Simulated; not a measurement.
# P2C: a trial structure relaxed, part 2 of 3

Aim: relax a trial structure of P2C and see where it ends.

DFT PBE, scalar-relativistic, plane waves, PAW. The steps go on from the part before.

### Step 5. Spin check on a coarse mesh

The input, input.yaml:

```yaml
crystal:
  lattice:
    - [3.1121231127, 0.0, 0.0]
    - [-1.5560615564, 2.6951776753, 0.0]
    - [0.0, 0.0, 3.8991911913]
  atoms:
    - { symbol: P, position: [0.3333333333, 0.6666666667, 0.3138143555] }
    - { symbol: P, position: [0.6666666667, 0.3333333333, 0.6861856445] }
    - { symbol: C, position: [0.0, 0.0, 0.0], spin: 1.0 }
basis:
  ecutwfc: 420
kpoints:
  mp_grid: { grid: [6, 6, 4] }
hamiltonian:
  xc: pbe
scf:
  occupations: { method: gaussian, width: 0.1 }
  lower_state_search: "off"
output:
  forces: true
  stress: true
  eigenvalues: true
  populations: true
magnetization:
  spin_polarized: true
```

The run is started by

```console
$ dft run input.yaml --threads 1 --pin off --max-ram 2560MiB --backend cpu --events-out ev --progress --plain --runs-dir out
```

Log, cut to the lines that bear on the results:

```text
[...]
SCF converged after 15 iterations
Magnetization: -0.0000 μB (7.0000 up, 7.0000 down)
Absolute magnetization: 0.0000 μB (∫|ρ↑−ρ↓|, with the PAW one-centre terms)
Spin contamination: 0.0000 ħ² per cell (⟨S²⟩ above its minimum at these occupations)
Per-site moments (μB) at R_I (Å): [(-5.142927744810978e-7, 0.8967192114108162), (-5.142927744779413e-7, 0.8967192114108162), (-6.852986993221845e-8, 0.8967192114108162)]
[...]
        0.000000      -0.000000      -0.127375
  P = ⅓ Tr σ = -0.1456 GPa (-1.456 kbar)
--- Band table (eV; the first three rows and the last of 48) ---
  k-point 0 ↑: bands = ["-5.5334", "2.6885", "3.2892", "10.4232", "10.4232", "11.8035", "11.8035", "14.6020", "15.6949", "18.5285", "18.9082", "18.9082"]
[...]
--- Löwdin populations: 3 sites ---
  site symbol       q [e]    m [muB]
     0      P      4.5262    -0.0000
     1      P      4.5262    -0.0000
     2      C      4.7195     0.0000
  spilling = 0.016292 (of n_electrons = 14.000000)
```

Run time: 2.3 s. Hardware: 1 thread of Intel Xeon at 2.70GHz, shared host; peak memory 0.3 GiB.

Site by site:

```
atom  Löwdin electrons
  P1              4.53
  P2              4.53
  C3              4.72
```

The Löwdin counts miss 0.23 of the 14 electrons, which the atomic orbitals do not span, so they are no charges.

The same cell is solved with trial moments on C. The largest site moment that stays is 0.00 μB and the cell's total 0.00 μB. The workflow keeps spin only above 0.25 μB on a site, so the next run goes without spin.

[end of part 2 of 3]
